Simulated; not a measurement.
# TiCrTe2O2: one candidate of a structure search, part 2 of 2

Where does this trial cell of TiCrTe2O2 go when cell and atoms are let free?

DFT PBE+D3(BJ), scalar-relativistic, plane waves, PAW. Earlier steps stand in the parts before.

## (4) Final relaxation

The end of the coarse run is the new start.

File input.yaml:

```yaml
crystal:
  lattice:
    - [3.1603595122, -1.239e-07, 0.0]
    - [-1.5801796489, 2.7369516846, 0.0]
    - [0.0, 0.0, 41.53552632]
  atoms:
    - { symbol: Ti, position: [0.0, 0.0, 0.3514578138] }
    - { symbol: Cr, position: [0.0, 0.0, 0.2107172218], spin: 2.0 }
    - { symbol: Te, position: [0.3333333333, 0.6666666667, 0.1645560055] }
    - { symbol: Te, position: [0.6666666667, 0.3333333333, 0.2566128641] }
    - { symbol: O, position: [0.3333333333, 0.6666666667, 0.3291638996] }
    - { symbol: O, position: [0.6666666667, 0.3333333333, 0.3725302174] }
  periodic: [true, true, false]
basis:
  ecutwfc: 420
kpoints:
  mp_grid: { grid: [12, 12, 1] }
hamiltonian:
  xc: pbe
  dispersion: d3bj
scf:
  occupations: { method: gaussian, width: 0.1 }
output:
  forces: true
  stress: true
  eigenvalues: true
  populations: true
  write_density: true
  write_potential: true
  elf: true
  volumetric_format: npy
magnetization:
  spin_polarized: true
relax:
  adjacent_minimum: "off"
  f_tol: 0.01
  max_steps: 80
  cell: { stress_2d_tol: 0.02 }
```

Started as:

```
dft run input.yaml --threads 1 --pin off --max-ram 2560MiB --backend cpu --events-out ev --progress --plain --runs-dir out
```

What it wrote:

```text
Warning: RAYON_NUM_THREADS=1 ignored (pool sized by the plan → 1); use --threads N
Engine: dft, x86_64-unknown-linux-gnu
Pseudopotentials: kind: paw
Pseudopotential: Ti, paw, valence charge 12, recommended cutoff 420 eV (normal), Ti.paw
Pseudopotential: Cr, paw, valence charge 14, recommended cutoff 420 eV (normal), Cr.paw
Pseudopotential: Te, paw, valence charge 16, recommended cutoff 420 eV (normal), Te.paw
Pseudopotential: O, paw, valence charge 6, recommended cutoff 420 eV (normal), O.paw
Functional definition: PBE
  parameter kappa = 0.804
  parameter beta = 0.06672455060314922
  exchange = pbe_x(kappa = kappa, mu = beta*pi^2/3)
  correlation = pbe_c(beta = beta)
Crystal: 6 atoms, lattice volume = 359.272 Å³
Basis set: ecut = 420 eV, 6943 PW (Γ), exchange–correlation on 48×48×576 points (8 copies of the dense FFT grid, shifted against one another)
Bands: 44, of which v1, the nominal top of the filled ones, is band 35 counted from 1 (34 counted from 0)
Symmetry: 6 space group operations
Space group: P3m1 (ITA 156), of the structure as read, at distance tolerance 7.1e-5 Å
Magnetic group: BNS 156.49 (UNI 1279), of the structure as read, at distance tolerance 7.1e-5 Å
k-points: 19 of 144 (time reversal used)
Non-local potential: Ti, projectors of the file, l = 0: 3, l = 1: 2, l = 2: 3, l = 3: 1
Non-local potential: Cr, projectors of the file, l = 0: 3, l = 1: 2, l = 2: 3, l = 3: 1
Non-local potential: Te, projectors of the file, l = 0: 2, l = 1: 2, l = 2: 2, l = 3: 2
Non-local potential: O, projectors of the file, l = 0: 2, l = 1: 2, l = 2: 1
PAW form: soft (Blöchl's): semilocal exchange-correlation on the pseudo side does not see the compensation charge
PAW one-centre angular grid: Ti, 590 points (default); XC on 64 Gauss nodes
PAW one-centre angular grid: Cr, 590 points (default); XC on 64 Gauss nodes
PAW one-centre angular grid: Te, 590 points (default); XC on 64 Gauss nodes
PAW one-centre angular grid: O, 110 points (default); XC on 64 Gauss nodes
Initial density: superposition of atomic densities (neutral atoms: chi_scale 0, normalization atom)
Starting moments: Σ|m| = 2 μB on 1 of 6 sites
Initial wavefunctions: pseudopotential atomic-orbital guess
Functional: x = pbe(κ = 0.804, μ = 0.2195149727645171), c = pbe(β = 0.06672455060314922)
SCF iter   1: F=—  HF=-20983.262394 eV  |F-HF|=—  |Δ(HF+E_count)|=         —  Δρ=4.07e-2 (↑4.07e-2 ↓3.67e-2)  dr2=3.81e1  dr2_m=1.08e-1  M=1.573 μB ∫|m|=1.722 μB  β_m=0.30  ethr=3.10e-3  ⟨swp⟩=15.9  Hψ=11242  notcnv=0
Mixer restart at iter 1: flushing history
preconditioner: auto → LDOS  [metal: Δε(μ)=0.019 eV  Ē_g=7.935 eV  σ=0.100 eV  W_gap=0.10  n_scr=26 (ndim 8)  ℏωp=10.7 eV  f_vac=0.701  D(μ)=8.65/eV (n_scr^D=26)]
spin=Collinear: LDOS preconditioning applied to the charge; magnetization (m = ρ↑ − ρ↓) channel mixes plain (no charge-response kernel on spin).
SCF iter   2: F=—  HF=-20980.475863 eV  |F-HF|=—  |Δ(HF+E_count)|=    2.79e0  Δρ=2.82e-2 (↑2.82e-2 ↓2.80e-2)  dr2=2.40e1  dr2_m=3.00e-2  M=1.685 μB ∫|m|=1.825 μB  β_m=0.50  ethr=3.10e-3  ⟨swp⟩=3.2  Hψ=3896  notcnv=0  defer=71
SCF iter   3: F=—  HF=-20977.847361 eV  |F-HF|=—  |Δ(HF+E_count)|=    2.63e0  Δρ=1.74e-2 (↑1.74e-2 ↓1.72e-2)  dr2=5.20e0  dr2_m=2.86e-3  M=1.729 μB ∫|m|=1.876 μB  β_m=0.52  ethr=3.10e-3  ⟨swp⟩=3.3  Hψ=3494  notcnv=0  defer=78
SCF iter   4: F=—  HF=-20977.322083 eV  |F-HF|=—  |Δ(HF+E_count)|=   5.25e-1  Δρ=1.59e-2 (↑1.59e-2 ↓1.54e-2)  dr2=3.61e0  dr2_m=8.09e-3  M=1.852 μB ∫|m|=1.968 μB  β_m=0.41  ethr=3.10e-3  ⟨swp⟩=4.8  Hψ=4299  notcnv=0  defer=90
SCF iter   5: F=—  HF=-20976.912619 eV  |F-HF|=—  |Δ(HF+E_count)|=   4.09e-1  Δρ=4.15e-3 (↑4.15e-3 ↓3.78e-3)  dr2=1.17e-1  dr2_m=7.79e-3  M=1.843 μB ∫|m|=1.965 μB  β_m=0.51  ethr=3.10e-3  ⟨swp⟩=3.0  Hψ=3248  notcnv=0  defer=95
SCF iter   6: F=—  HF=-20976.957544 eV  |F-HF|=—  |Δ(HF+E_count)|=         —  Δρ=5.57e-3 (↑5.57e-3 ↓4.26e-3)  dr2=2.09e-1  dr2_m=6.12e-2  M=2.052 μB ∫|m|=2.201 μB  β_m=0.51  ethr=1.66e-4  ⟨swp⟩=3.2  Hψ=3320  notcnv=0  defer=100
SCF iter   7: F=—  HF=-20976.953660 eV  |F-HF|=—  |Δ(HF+E_count)|=   3.88e-3  Δρ=2.93e-3 (↑2.93e-3 ↓2.68e-3)  dr2=7.22e-2  dr2_m=1.52e-2  M=2.058 μB ∫|m|=2.217 μB  β_m=0.54  ethr=1.66e-4  ⟨swp⟩=2.9  Hψ=3041  notcnv=0  defer=100
SCF iter   8: F=—  HF=-20976.952481 eV  |F-HF|=—  |Δ(HF+E_count)|=   1.18e-3  Δρ=2.44e-3 (↑2.44e-3 ↓2.14e-3)  dr2=7.82e-2  dr2_m=7.28e-3  M=2.075 μB ∫|m|=2.242 μB  β_m=0.49  ethr=1.03e-4  ⟨swp⟩=3.1  Hψ=3149  notcnv=0  defer=99
SCF iter   9: F=—  HF=-20976.944094 eV  |F-HF|=—  |Δ(HF+E_count)|=   8.39e-3  Δρ=3.22e-4 (↑2.88e-4 ↓3.22e-4)  dr2=1.15e-3  dr2_m=8.85e-5  M=2.080 μB ∫|m|=2.256 μB  β_m=0.62  ethr=1.03e-4  ⟨swp⟩=2.2  Hψ=2296  notcnv=0  defer=100
SCF iter  10: F=—  HF=-20976.944363 eV  |F-HF|=—  |Δ(HF+E_count)|=   2.69e-4  Δρ=2.39e-4 (↑2.39e-4 ↓1.73e-4)  dr2=4.35e-4  dr2_m=7.85e-5  M=2.088 μB ∫|m|=2.270 μB  β_m=0.70  ethr=1.65e-6  ⟨swp⟩=3.7  Hψ=3559  notcnv=0  defer=100
SCF iter  11: F=—  HF=-20976.944392 eV  |F-HF|=—  |Δ(HF+E_count)|=   2.98e-5  Δρ=1.84e-4 (↑1.84e-4 ↓6.77e-5)  dr2=2.88e-4  dr2_m=4.38e-5  M=2.095 μB ∫|m|=2.280 μB  β_m=0.85  ethr=6.22e-7  ⟨swp⟩=2.7  Hψ=2426  notcnv=0  defer=100
SCF iter  12: F=—  HF=-20976.944513 eV  |F-HF|=—  |Δ(HF+E_count)|=   1.21e-4  Δρ=1.62e-4 (↑1.24e-4 ↓1.62e-4)  dr2=2.62e-4  dr2_m=4.89e-5  M=2.111 μB ∫|m|=2.303 μB  β_m=0.93  ethr=4.11e-7  ⟨swp⟩=2.7  Hψ=2912  notcnv=0  defer=100
SCF iter  13: F=—  HF=-20976.944584 eV  |F-HF|=—  |Δ(HF+E_count)|=   7.07e-5  Δρ=2.05e-4 (↑2.05e-4 ↓1.29e-4)  dr2=8.21e-4  dr2_m=5.02e-5  M=2.125 μB ∫|m|=2.326 μB  β_m=0.81  ethr=3.74e-7  ⟨swp⟩=2.8  Hψ=3356  notcnv=0  defer=99  recentre
SCF iter  14: F=—  HF=-20976.944548 eV  |F-HF|=—  |Δ(HF+E_count)|=   3.59e-5  Δρ=8.22e-5 (↑5.90e-5 ↓8.22e-5)  dr2=1.25e-4  dr2_m=4.51e-6  M=2.126 μB ∫|m|=2.327 μB  β_m=0.69  ethr=3.74e-7  ⟨swp⟩=4.0  Hψ=3942  notcnv=0  defer=98
SCF iter  15: F=—  HF=-20976.944536 eV  |F-HF|=—  |Δ(HF+E_count)|=   1.16e-5  Δρ=4.88e-5 (↑4.39e-5 ↓4.88e-5)  dr2=1.94e-5  dr2_m=5.57e-6  M=2.124 μB ∫|m|=2.325 μB  β_m=0.76  ethr=1.78e-7  ⟨swp⟩=2.8  Hψ=2601  notcnv=0  defer=101
SCF iter  16: F=—  HF=-20976.944547 eV  |F-HF|=—  |Δ(HF+E_count)|=   1.09e-5  Δρ=3.15e-5 (↑1.94e-5 ↓3.15e-5)  dr2=3.17e-5  dr2_m=1.62e-6  M=2.119 μB ∫|m|=2.315 μB  β_m=0.76  ethr=2.78e-8  ⟨swp⟩=3.2  Hψ=3567  notcnv=0  defer=101
SCF iter  17: F=—  HF=-20976.944551 eV  |F-HF|=—  |Δ(HF+E_count)|=   3.83e-6  Δρ=1.06e-5 (↑6.28e-6 ↓1.06e-5)  dr2=1.18e-6  dr2_m=8.23e-8  M=2.121 μB ∫|m|=2.319 μB  β_m=0.68  ethr=2.78e-8  ⟨swp⟩=2.5  Hψ=2536  notcnv=0  defer=101
SCF iter  18: F=—  HF=-20976.944551 eV  |F-HF|=—  |Δ(HF+E_count)|=   9.18e-8  Δρ=5.21e-6 (↑5.21e-6 ↓4.27e-6)  dr2=2.34e-7  dr2_m=3.61e-8  M=2.121 μB ∫|m|=2.320 μB  β_m=0.61  ethr=1.69e-9  ⟨swp⟩=3.1  Hψ=3400  notcnv=0  defer=101
SCF iter  19: F=-20976.944551 eV  HF=-20976.944551 eV  |F-HF|=2.54e-8  |Δ(HF+E_count)|=   7.66e-8  Δρ=2.28e-6 (↑2.28e-6 ↓1.60e-6)  dr2=5.42e-8  dr2_m=9.34e-9  M=2.121 μB ∫|m|=2.320 μB  ethr=1.43e-10  ⟨swp⟩=25.1  Hψ=19467  notcnv=0
SCF 1 converged in 19 iterations: F = -20976.944551 eV  dr2 = 5.42e-8
relax step   1: F+E_penalty+E_count = -20976.94455136 eV  Δ(F+E_penalty+E_count) = +0.000e0 eV  max|allowed force component| = 6.194e-2 eV/Å  Δτ_max = 0.0000 Å  P = +0.393 N/m  Ω = 359.272 Å³  fix = [c, alpha, beta]  reactions: c +0.000 N/m  (19 SCF iters, dr2 threshold 1.00e-7 eV, accepted)
[... 19 lines left out ...]
relax step   2: F+E_penalty+E_count = -20976.94446285 eV  Δ(F+E_penalty+E_count) = +8.851e-5 eV  max|allowed force component| = 2.375e-2 eV/Å  Δτ_max = 0.0124 Å  P = -0.039 N/m  Ω = 360.336 Å³  energy of the carried Pulay correction = -4.902e-4 eV  fix = [c, alpha, beta]  reactions: c -0.000 N/m  (11 SCF iters, dr2 threshold 2.40e-7 eV, accepted)
[... 15 lines left out ...]
relax step   3: F+E_penalty+E_count = -20976.94449810 eV  Δ(F+E_penalty+E_count) = -3.525e-5 eV  max|allowed force component| = 1.342e-2 eV/Å  Δτ_max = 0.0144 Å  P = -0.049 N/m  Ω = 360.359 Å³  energy of the carried Pulay correction = -5.007e-4 eV  fix = [c, alpha, beta]  reactions: c -0.000 N/m  (10 SCF iters, dr2 threshold 3.53e-8 eV, accepted)
[... 15 lines left out ...]
relax step   4: F+E_penalty+E_count = -20976.94448563 eV  Δ(F+E_penalty+E_count) = +1.247e-5 eV  max|allowed force component| = 3.471e-2 eV/Å  Δτ_max = 0.0094 Å  P = -0.079 N/m  Ω = 360.358 Å³  energy of the carried Pulay correction = -5.004e-4 eV  fix = [c, alpha, beta]  (10 SCF iters, dr2 threshold 1.13e-8 eV, rejected (line search))
[... 20 lines left out ...]
relax step   5: F+E_penalty+E_count = -20976.94460657 eV  Δ(F+E_penalty+E_count) = -1.085e-4 eV  max|allowed force component| = 2.869e-3 eV/Å  Δτ_max = 0.0046 Å  P = -0.016 N/m  Ω = 360.239 Å³  energy of the carried Pulay correction = -4.457e-4 eV  fix = [c, alpha, beta]  reactions: c -0.000 N/m  (15 SCF iters, accepted)
[... 18 lines left out ...]
relax step   6: F+E_penalty+E_count = -20976.94503554 eV  Δ(F+E_penalty+E_count) = -4.290e-4 eV  max|allowed force component| = 2.859e-3 eV/Å  Δτ_max = 0.0000 Å  P = -0.006 N/m  Ω = 360.239 Å³  fix = [c, alpha, beta]  reactions: c -0.000 N/m  stress off target by 6.17e-3 N/m on what of the cell is left free  SCF on the basis re-selected at this cell (its energy is not comparable with the rows above)  (12 SCF iters)
basis re-selected at this cell: Δ(F+E_penalty+E_count) = -4.290e-4 eV, ΔP = +0.010 N/m vs the last step (what re-selecting the basis moved, of the pressure what is left beyond the Pulay correction that the steps carried, after the strain that the cell walked since its last selection, with what the two solves' SCF thresholds leave and, on support functions, any second-order correction that the steps lacked; it is no measure of the basis error at this ecutwfc). This SCF's stress stands 6.17e-3 N/m from its target on what of the cell is left free (relax.cell.stress_2d_tol is 2.00e-2 N/m) and its largest allowed force component is 2.86e-3 eV/Å (relax.f_tol is 1.00e-2 eV/Å): within both
WARN: The output density's exchange-correlation potential varies sharply where the density is thin. Do not read a vacuum level from v_tot or v_xc, or from such a field of the output density. On a cell that repeats whose density bears no net charge and no dipole along the vacuum's axis use v_es (v_loc + v_h of the components); under efield.dipole_correction with no amplitude use v_es + v_field, which holds any external_charges[].barrier, or the levels of the report's work_function block, which leave it out; under a non-zero efield.amplitude the vacuum is tilted and has no level; on a cell that repeats and bears such a dipole with no correction it is tilted too, and efield.dipole_correction with no amplitude gives each side of its ramp a level where efield: is served; in a cell that repeats whose density bears a net charge (total_charge, or a fill off its count) it is curved and has none; of a slab under crystal.periodic whose density bears no net charge use v_es, which has a level on each side, short of where the two are joined; of another it falls or rises all the way out and has none; of a slab beside external_charges read slab_vacuum_level instead, which it has where they leave it neutral. The grid or the basis barely resolves most such structure, and the values can differ between equally converged runs; as a rule a tighter scf.convergence.dr2_threshold does not remove it. Where the density itself ripples (under the LDA too) a higher basis.ecutwfc lessens it. The files hold the spikes' plane waves up to the density's cutoff. Files: v_tot_of_output_density and the like, and their columns of v_z.tsv (output.write_potential); v_xc_of_output_density and the like, and their columns of v_comp_z.tsv (output.write_potential_components). Measured: with its Gaussian average of σ = 0.25 Å subtracted twice, the exchange-correlation potential is over 0.1 eV at 357 of the grid points where the equally averaged density (valence and model cores) is under 1e-3 e/Å³, and 0.548 eV at the most among them, at an averaged density of 7.0e-9 e/Å³. The input density's (outcome.potential() and, of a run that writes arrays, v_tot and v_xc) is over 0.1 eV, so measured, at 128 points of its own thin density, 0.254 eV at the most. See output.write_potential in the manual, Limitations
SCF converged after 12 iterations
Magnetization: 2.1300 μB (36.0650 up, 33.9350 down)
Absolute magnetization: 2.3360 μB (∫|ρ↑−ρ↓|, with the PAW one-centre terms)
Spin contamination: 0.0845 ħ² per cell (⟨S²⟩ above its minimum at these occupations)
Per-site moments (μB) at R_I (Å): [(0.05510685481864978, 0.8354882827604456), (1.921377076393942, 1.0907005873644668), (-0.020355254995370577, 1.0907005873644668), (-0.02383061672543141, 1.091041894965507), (-0.003942958212103954, 0.8443067586821775), (-0.0057253887561480275, 0.8354882827604456)]
Free energy (F): -20976.945036 eV
Harris-Foulkes:  -20976.945036 eV  (|F-HF|=2.55e-11)
Internal energy: -20976.928299 eV  (E = F + TS)
E sigma→0 (E₀):  -20976.936667 eV
Entropy (-TS):   -0.016736 eV (-2.789 meV/atom)
Fermi energy:    -4.640183 eV
--- Per-component energies (eV) ---
  E_band       = -2023.029299
  E_kinetic    = 1329.331618
  E_local      = -353416.559286  (includes V_loc(G=0)·N_el)
  E_nonlocal   = -438.901224
  E_hartree    = 176222.011328
  E_xc         = -635.653448
  E_vxc        = -699.790731  (∫ρ·V_xc dr)
  E_paw        = -11883.284635  (= ΣΔE_a)
  E_vpaw       = -1241.137202  (= ΣTr[D̂ρ^β])
  E_aug_tail   = 0.005041  (compensation charges beyond the density's cutoff)
  E_ewald      = 167847.961027
  E_disp       = -1.838719  (pairwise vdW)
  E_smearing   = -0.016736  (= −TS)
  E_closure    = 0.000000  (closes the sum)
  Σ components = -20976.945036   (vs F -20976.945036, Δ=0.00e0)
--- Forces (eV/Å), atoms counted from 1 ---
  atom   1  Ti    -0.00000000     0.00000000    -0.00128267
  atom   2  Cr    -0.00000000    -0.00000000    -0.00152962
  atom   3  Te    -0.00000000    -0.00000000     0.00132728
  atom   4  Te     0.00000000     0.00000000     0.00285895
  atom   5  O     -0.00000000    -0.00000000    -0.00044155
  atom   6  O      0.00000000     0.00000000    -0.00093246
  max |Σ_I F_I| component: 5.76e-8 eV/Å
--- 2D stress c σ (N/m, compression-positive) ---
       -0.006174       0.000000       0.000000
        0.000000      -0.006174      -0.000000
        0.000000      -0.000000      -0.000000
  P = ½ c Tr σ = -0.0062 N/m
--- Band table (eV; the first three rows and the last of 38) ---
  k-point 0 ↑: bands = ["-76.9772", "-63.6876", "-48.3673", "-48.3673", "-48.3205", "-42.2426", "-42.2426", "-42.1846", "-42.1846", "-42.1107", "-42.1083", "-42.1083", "-42.0475", "-42.0461", "-42.0461", "-39.9448", "-39.7165", "-39.7165", "-24.2870", "-22.5522", "-19.3552", "-18.7621", "-11.3480", "-10.7171", "-10.7171", "-10.2798", "-8.7307", "-7.5191", "-7.3658", "-7.3658", "-6.5959", "-6.3858", "-6.3858", "-5.6351", "-5.6351", "-4.6489", "-4.6489", "-3.2137", "-1.6757 (-1.6760°)", "-1.2304 (-1.2304°)", "-1.2304 (-1.2304°)", "-0.6968", "-0.6968", "-0.4286"]
[... 3 lines left out ...]
  ° read free of the cell's end (the report's vacuum.weakly_bound_levels)
--- Relaxed structure (5 steps of the walk, 4 accepted, 1 SCFs on fresh bases) ---
  F+E_penalty+E_count = -20976.94503554 eV   max|allowed force component| = 2.859e-3 eV/Å   (the final SCF, on the basis selected at the relaxed cell)
  cell:  # Å, volume = 360.2391 Å³
    - [3.16461032728748, -1.2400852144790532e-7, 7.23705099379236e-83]
    - [-1.5823050562492103, 2.740632998513805, -2.0962324561943386e-82]
    - [9.511408062146546e-82, -2.6320663719209347e-81, 41.53552632]
  atoms:
    - { symbol: Ti, position: [-2.2586491325841334e-28, -4.517270539265532e-28, 0.3514475507747562] }
    - { symbol: Cr, position: [-2.3276420757427564e-27, -4.655285808134768e-27, 0.21061145647640053] }
    - { symbol: Te, position: [0.33333333333333326, 0.6666666666666665, 0.16459502410142118] }
    - { symbol: Te, position: [0.6666666666666667, 0.33333333333333326, 0.2566554431372161] }
    - { symbol: O, position: [0.33333333333333326, 0.6666666666666665, 0.3292357089807186] }
    - { symbol: O, position: [0.6666666666666667, 0.33333333333333326, 0.37249283872948685] }
--- Löwdin populations: 6 sites ---
  site symbol       q [e]    m [muB]
     0     Ti     10.6098     0.0796
     1     Cr     13.8873     2.1073
     2     Te     15.9205    -0.0157
     3     Te     15.8470    -0.0260
     4      O      6.7100    -0.0060
     5      O      6.6630    -0.0073
  spilling = 0.005178 (of n_electrons = 70.000000)
```

Wall time 16 min (1 thread of Intel Xeon at 2.50GHz (Skylake/Cascade Lake), shared host); peak memory 0.92 GiB.

Relaxation path:

```csv
step,energy from step 1 (eV/cell),largest force component (eV/Å),area (Å²)
1,0.0000,0.0619,8.650
2,0.0001,0.0238,8.675
3,0.0001,0.0134,8.676
4,0.0001,0.0347,8.676
5,-0.0001,0.0029,8.673
6,-0.0005,0.0029,8.673
```

Step 1 is the start. The plane-wave basis is chosen anew at step 6, where the geometry repeats and the energy can jump. Not accepted: step 4.

```csv
,before,after
a (Å),3.160,3.165
b (Å),3.160,3.165
γ (°),120.0,120.0
area (Å²/atom),1.44,1.45
thickness between outermost nuclei (Å),8.64,8.64
shortest distance (Å),2.024,2.025
layer group,p3m1 (No. 69),p3m1 (No. 69)
```

By site:

```csv
atom,moment in the atom's sphere (μB),Löwdin electrons
Ti1,0.06,10.61
Cr2,1.92,13.89
Te3,-0.02,15.92
Te4,-0.02,15.85
O5,0.00,6.71
O6,-0.01,6.66
```

The Löwdin counts miss 0.36 of the 70 electrons, which the atomic orbitals do not span, so they are no charges.

Density in a lattice plane of the grid's cell (edges 3.16 and 41.54 Å, at 0.333 of the third edge), which holds Te and O.

Ten even steps from '0' (0.00 e/Å³) to '9' (12.32 e/Å³):
```
000000
000000
000000
000000
000000
000000
000000
000000
000000
000000
000000
000000
000000
000000
000393
000000
000000
000000
000000
000000
```
Columns run along the first of these edges and rows up along the second, over one cell in 6 and 20 even steps from the bottom left corner. Atoms in the plane (fractional): Te at (0.67, 0.26), O at (0.67, 0.37).

ELF in the same plane.

Values, 12 rows by 6 columns:
```
0.00 0.00 0.00 0.00 0.00 0.00
0.00 0.00 0.00 0.00 0.00 0.00
0.00 0.00 0.00 0.00 0.00 0.00
0.00 0.00 0.00 0.00 0.00 0.00
0.00 0.00 0.00 0.00 0.00 0.00
0.00 0.00 0.00 0.00 0.00 0.00
0.02 0.00 0.02 0.08 0.11 0.08
0.33 0.46 0.34 0.08 0.04 0.08
0.49 0.37 0.48 0.21 0.00 0.22
0.48 0.46 0.47 0.34 0.16 0.34
0.00 0.00 0.00 0.00 0.00 0.00
0.00 0.00 0.00 0.00 0.00 0.00
```
Columns run along the first of these edges and rows up along the second, over one cell in 6 and 12 even steps from the bottom left corner. Atoms in the plane (fractional): Te at (0.67, 0.26), O at (0.67, 0.37).

Both are smooth fields of the valence electrons: close to the nuclei they are not physical.

Spin density (up less down) in a lattice plane of the grid's cell (edges 3.16 and 41.54 Å, at 0.333 of the third edge), which holds Te and O.

Ten even steps from ' ' (-0.01 e/Å³) to '@' (0.05 e/Å³):
```
            
            
            
            
            
            
            
            
            
            
            
            
......      
            
            
@@%%@@==::==
..  ..::::::
            
            
            
```
Columns run along the first of these edges and rows up along the second, over one cell in 6 and 20 even steps from the bottom left corner. Atoms in the plane (fractional): Te at (0.67, 0.26), O at (0.67, 0.37).

The highest ELF values outside the cores: 0.85 beside Te, off the lines to its neighbours, 1.4 Å from Te; 0.84 in the shell around O, 0.6 Å from O; 0.59 on the Te–Cr line, 1.2 Å from Te.

## (5) Summary of results

What follows sums up all 2 parts. Changes of volume or cell count from the first structure of part 1.

| quantity | value |
| --- | --- |
| symmetry at the end (tolerance 0.05 Å) | layer group p3m1 (No. 69) |
| relaxed cell | a = 3.165 Å, b = 3.165 Å, γ = 120.0° |
| area | 1.45 Å²/atom |
| thickness between outermost nuclei | 8.64 Å |
| energy over the elements (uncorrected; H, N, O, F and Cl as molecules) | -1.28 eV/atom |
| gap on the mesh | none (metal) |
| total moment | 2.13 μB/cell |

The layer group p3m1 (No. 69) is kept, and the area per atom shrinks by 12.8 % from the first guess. It lies below the elements, which doesn't yet make it stable: competing phases were not computed in this session. No finished test with a distortion of lower symmetry is shown, so the end may be a saddle point. The runs treat Te without spin-orbit coupling. The log warns that the dispersion term switches its coefficients with the atoms' coordination near these geometries, so kinks or extra dips may come from it and not from the bonding. Other magnetic orders were not searched.
